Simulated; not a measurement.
# C2H6AlN: single points with varied inputs, part 2 of 2

Gaussian basis; the settings change from run to run.

### Step 6. wPBEh/6-31G*

Options: charge +1, multiplicity 2, atoms shaken by 0.08 Å, high accuracy.

in.yaml

```yaml
crystal:
  periodic: [false, false, false]
  atoms:
    - {symbol: N, position_ang: [-1.626568, 1.252002, -1.015215]}
    - {symbol: Al, position_ang: [-0.496970, 0.436187, -0.265028]}
    - {symbol: C, position_ang: [0.592893, -1.188368, 0.128658]}
    - {symbol: C, position_ang: [1.088653, -0.017441, 0.873033]}
    - {symbol: H, position_ang: [-2.294372, 0.824744, -1.740830]}
    - {symbol: H, position_ang: [-1.906194, 2.175412, -0.791004]}
    - {symbol: H, position_ang: [0.200595, -2.076836, 0.681473]}
    - {symbol: H, position_ang: [1.542184, -1.628214, -0.642718]}
    - {symbol: H, position_ang: [2.030921, 0.439361, 0.671409]}
    - {symbol: H, position_ang: [0.867305, -0.127080, 2.114112]}
basis:
  gaussian: {orbitals: "6-31G*"}
total_charge: 1
magnetization: {spin_polarized: true, initial_magnetization: 1}
hamiltonian: {xc: {name: wPBEh}}
accuracy: high
```

On the command line:

```console
$ dft run in.yaml --threads 2 --pin off --events-out ev --progress --plain --max-ram 4352MiB
```

Standard output, cut to the lines that bear on the results:

```text
Functional definition: wPBEh
  name "wPBEh"
  cite "Heyd, Scuseria & Ernzerhof, J. Chem. Phys. 118, 8207 (2003) doi:10.1063/1.1564060"
  cite "Krukau, Vydrov, Izmaylov & Scuseria, J. Chem. Phys. 125, 224106 (2006) doi:10.1063/1.2404663"
  cite "Heyd & Scuseria, J. Chem. Phys. 120, 7274 (2004) doi:10.1063/1.1668634"
  cite "Ernzerhof & Perdew, J. Chem. Phys. 109, 3313 (1998) doi:10.1063/1.476928"
  cite "Perdew, Burke & Ernzerhof, Phys. Rev. Lett. 77, 3865 (1996) doi:10.1103/PhysRevLett.77.3865"
  parent pbe
[...]
1767 factors; integrals over basis functions are off by at most 3.6e-9 eV
106 factors; integrals over basis functions are off by at most 1.3e-9 eV
[...]
mean field -10241.94007178 eV, -376.3843554016 hartree, gradient 4.7e-8 eV, S^2 0.753197; 0 other end points of the search recorded, 0 dependent functions left out
reference -10241.94007592 eV, -376.3843555537 hartree; 19, 18 occupied and 57, 58 virtual orbitals, 1767 factors
Total energy: -10241.94007592 eV, -376.3843555537 hartree
```

Run time: 4.3 s. Hardware: 2 threads of Intel Xeon Platinum 8488C, shared host; peak memory 0.37 GiB.

⟨S²⟩ 0.753.

### Step 7. HF/cc-pVTZ-DK

Options: the search for lower states set to light.

in.yaml

```yaml
crystal:
  periodic: [false, false, false]
  atoms:
    - {symbol: N, position_ang: [-1.656289, 1.238093, -1.040586]}
    - {symbol: Al, position_ang: [-0.397365, 0.297982, -0.253154]}
    - {symbol: C, position_ang: [0.623809, -1.263974, 0.082285]}
    - {symbol: C, position_ang: [1.042186, 0.022026, 0.949607]}
    - {symbol: H, position_ang: [-2.280284, 0.883005, -1.746181]}
    - {symbol: H, position_ang: [-1.853460, 2.206380, -0.848548]}
    - {symbol: H, position_ang: [0.247159, -2.094715, 0.677253]}
    - {symbol: H, position_ang: [1.403861, -1.617968, -0.590034]}
    - {symbol: H, position_ang: [2.050904, 0.380655, 0.749925]}
    - {symbol: H, position_ang: [0.902578, -0.102683, 2.022335]}
basis:
  gaussian: {orbitals: cc-pVTZ-DK}
hamiltonian: {xc: {name: HF}}
scf: {lower_state_search: light}
output: {forces: true}
```

Launched as before.

Standard output, cut to the lines that bear on the results:

```text
Functional definition: HF
  name "HF"
  cite "Fock, Z. Phys. 61, 126 (1930) doi:10.1007/BF01340294"
  parent pbe
[...]
1369 factors; their error is unknown
[...]
mean field -10234.62706039 eV, -376.1156071900 hartree, gradient 2.0e-5 eV, S^2 0.000000; 0 other end points of the search recorded, 0 dependent functions left out
[...]
reference -10234.62706039 eV, -376.1156071900 hartree; 19, 19 occupied and 189, 189 virtual orbitals, 1369 factors
Total energy: -10234.62706039 eV, -376.1156071900 hartree
Relativity: scalar
Atom 0 at    -1.656289     1.238093    -1.040586 Å, force    -0.395561     0.296132    -0.246854 eV/Å
Atom 1 at    -0.397365     0.297982    -0.253154 Å, force    -0.138739     0.103525    -0.087773 eV/Å
Atom 2 at     0.623809    -1.263974     0.082285 Å, force     0.073419    -0.491690    -0.123308 eV/Å
Atom 3 at     1.042186     0.022026     0.949607 Å, force     0.299731     0.211920     0.356689 eV/Å
Atom 4 at    -2.280284     0.883005    -1.746181 Å, force     0.364609     0.266568     0.435777 eV/Å
Atom 5 at    -1.853460     2.206380    -0.848548 Å, force     0.084857    -0.602533    -0.154785 eV/Å
Atom 6 at     0.247159    -2.094715     0.677253 Å, force     0.145202     0.244579    -0.158646 eV/Å
Atom 7 at     1.403861    -1.617968    -0.590034 Å, force    -0.212179     0.098878     0.227288 eV/Å
Atom 8 at     2.050904     0.380655     0.749925 Å, force    -0.286091    -0.139546     0.070741 eV/Å
Atom 9 at     0.902578    -0.102683     2.022335 Å, force     0.064752     0.012166    -0.319128 eV/Å
Dipole moment:    -0.365732     0.273161    -0.228516 e Å
```

Wall time 2.4 s (2 threads of Intel Xeon Platinum 8488C, shared host); peak memory 0.48 GiB.

Largest force 0.628 eV/Å, dipole 2.45 D.

### Step 8. BLYP/def2-mTZVP

This run has multiplicity 3, atoms shaken by 0.15 Å, the search for lower states set to light.

in.yaml

```yaml
crystal:
  periodic: [false, false, false]
  atoms:
    - {symbol: N, position_ang: [-1.721213, 1.297538, -1.018571]}
    - {symbol: Al, position_ang: [-0.590727, 0.135144, -0.079440]}
    - {symbol: C, position_ang: [0.560549, -1.179863, 0.004616]}
    - {symbol: C, position_ang: [1.049862, 0.092065, 1.359295]}
    - {symbol: H, position_ang: [-2.212429, 1.094907, -1.953082]}
    - {symbol: H, position_ang: [-1.914567, 2.162617, -0.796235]}
    - {symbol: H, position_ang: [0.229854, -2.202308, 0.861193]}
    - {symbol: H, position_ang: [1.276623, -1.270157, -0.635839]}
    - {symbol: H, position_ang: [2.181853, 0.441199, 0.898512]}
    - {symbol: H, position_ang: [0.966208, -0.064756, 2.074794]}
basis:
  gaussian: {orbitals: def2-mTZVP}
magnetization: {spin_polarized: true, initial_magnetization: 2}
hamiltonian: {xc: {name: BLYP}}
scf: {lower_state_search: light}
```

Launched as before.

Standard output, cut to the lines that bear on the results:

```text
Functional definition: BLYP
  name "BLYP"
  cite "Becke, Phys. Rev. A 38, 3098 (1988) doi:10.1103/PhysRevA.38.3098"
  cite "Lee, Yang & Parr, Phys. Rev. B 37, 785 (1988) doi:10.1103/PhysRevB.37.785"
[...]
1001 factors; their error is unknown
[...]
mean field -10247.02299924 eV, -376.5711495404 hartree, gradient 1.0e-5 eV, S^2 2.004481; 6 other end points of the search recorded, 0 dependent functions left out
reference -10247.02337673 eV, -376.5711634131 hartree; 20, 18 occupied and 77, 79 virtual orbitals, 1001 factors
Total energy: -10247.02337673 eV, -376.5711634131 hartree
```

It took 3.3 s on 2 threads of Intel Xeon Platinum 8488C, shared host.

⟨S²⟩ 2.004.

### Step 9. revPBE/aug-cc-pVTZ

Options: density fitting with cc-pVTZ-jkfit, a grid of angular degree 47, D3(BJ) with three-body dispersion.

in.yaml

```yaml
crystal:
  periodic: [false, false, false]
  atoms:
    - {symbol: N, position_ang: [-1.656289, 1.238093, -1.040586]}
    - {symbol: Al, position_ang: [-0.397365, 0.297982, -0.253154]}
    - {symbol: C, position_ang: [0.623809, -1.263974, 0.082285]}
    - {symbol: C, position_ang: [1.042186, 0.022026, 0.949607]}
    - {symbol: H, position_ang: [-2.280284, 0.883005, -1.746181]}
    - {symbol: H, position_ang: [-1.853460, 2.206380, -0.848548]}
    - {symbol: H, position_ang: [0.247159, -2.094715, 0.677253]}
    - {symbol: H, position_ang: [1.403861, -1.617968, -0.590034]}
    - {symbol: H, position_ang: [2.050904, 0.380655, 0.749925]}
    - {symbol: H, position_ang: [0.902578, -0.102683, 2.022335]}
basis:
  gaussian: {orbitals: aug-cc-pVTZ, fitting: {mean_field: cc-pVTZ-jkfit}, final_grid: {core_spheres: 20, valence_spheres: 16, degree: 47}}
hamiltonian: {xc: {name: revPBE}, dispersion: d3bjatm}
```

The command is unchanged.

Standard output:

```text
Functional definition: revPBE
  name "revPBE"
  cite "Zhang & Yang, Phys. Rev. Lett. 80, 890 (1998) doi:10.1103/PhysRevLett.80.890"
  cite "Perdew, Burke & Ernzerhof, Phys. Rev. Lett. 77, 3865 (1996) doi:10.1103/PhysRevLett.77.3865"
  parameter kappa = 1.245
  parameter beta = 0.06672455060314922
  exchange = pbe_x(kappa = kappa, mu = beta*pi^2/3)
  correlation = pbe_c(beta = beta)
538 factors; integrals over basis functions are off by at most 7.1e-1 eV
mean field evaluation 1: about -10229.1164 eV, gradient 1.1e2 eV
mean field evaluation 2: about -10113.5160 eV, gradient 2.0e2 eV
mean field evaluation 4: about -10255.0015 eV, gradient 3.2e1 eV
mean field evaluation 8: about -10257.2527 eV, gradient 6.5e-2 eV
mean field evaluation 16: about -10257.2529 eV, gradient 2.8e-5 eV
mean field -10257.25287560 eV, -376.9470905626 hartree, gradient 2.8e-5 eV, S^2 0.000000; 0 other end points of the search recorded, 0 dependent functions left out
reference -10257.25296706 eV, -376.9470939238 hartree; 19, 19 occupied and 307, 307 virtual orbitals, 538 factors
Total energy: -10257.66349443 eV, -376.9621805262 hartree
```

Wall time 5.5 s (2 threads of Intel Xeon Platinum 8488C, shared host); peak memory 0.52 GiB.

### Step 10. The runs in one table

```
              level  charge  multiplicity  geometry  functions  energy (eV)   time
r2SCANh/aug-cc-pVDZ       0             1   relaxed        150   -10255.261    7 s
B2GP-PLYP/6-31++G**       0             3    scaled        116   -10242.559   12 s
       BLYP/cc-pVTZ       0             1    shaken        208   -10239.417  2.9 s
 PBE0-DH/cc-pVTZ-DK       0             1   relaxed        208   -10265.184  9.5 s
       wPBEh/6-31G*       1             2    shaken         76   -10241.940  4.3 s
      HF/cc-pVTZ-DK       0             1   relaxed        208   -10234.627  2.4 s
    BLYP/def2-mTZVP       0             3    shaken         97   -10247.023  3.3 s
 revPBE/aug-cc-pVTZ       0             1   relaxed        326   -10257.663  5.5 s
```

### Step 11. Results

What follows sums up all 2 parts.

```
                                         quantity                      value
                                             runs                          8
                                         quickest       HF/cc-pVTZ-DK, 2.4 s
                                          slowest  B2GP-PLYP/6-31++G**, 12 s
spread of total energies, same state and geometry                    30.6 eV
                  dipole, same state and geometry             2.11 to 2.45 D
```

**Reading.** Run time spans a factor of 5, from HF/cc-pVTZ-DK to B2GP-PLYP/6-31++G**. The jobs differ in tasks and options as well as level. Total energies at one charge and spin differ by 31 eV between levels, so only differences within one level mean anything. Some of these runs are scalar-relativistic and others not, which shifts the totals of all-electron atoms past neon by eV; core potentials, where a basis has them, take the core out of the total altogether. At the PBE0-D4/def2-TZVP geometry and in the same state, runs without warnings or point charges leave forces up to 0.63 eV/Å (HF/cc-pVTZ-DK), against 60.7 eV/Å where the atoms were moved. At that geometry and state the dipole changes by 16 % between the lowest and highest value.
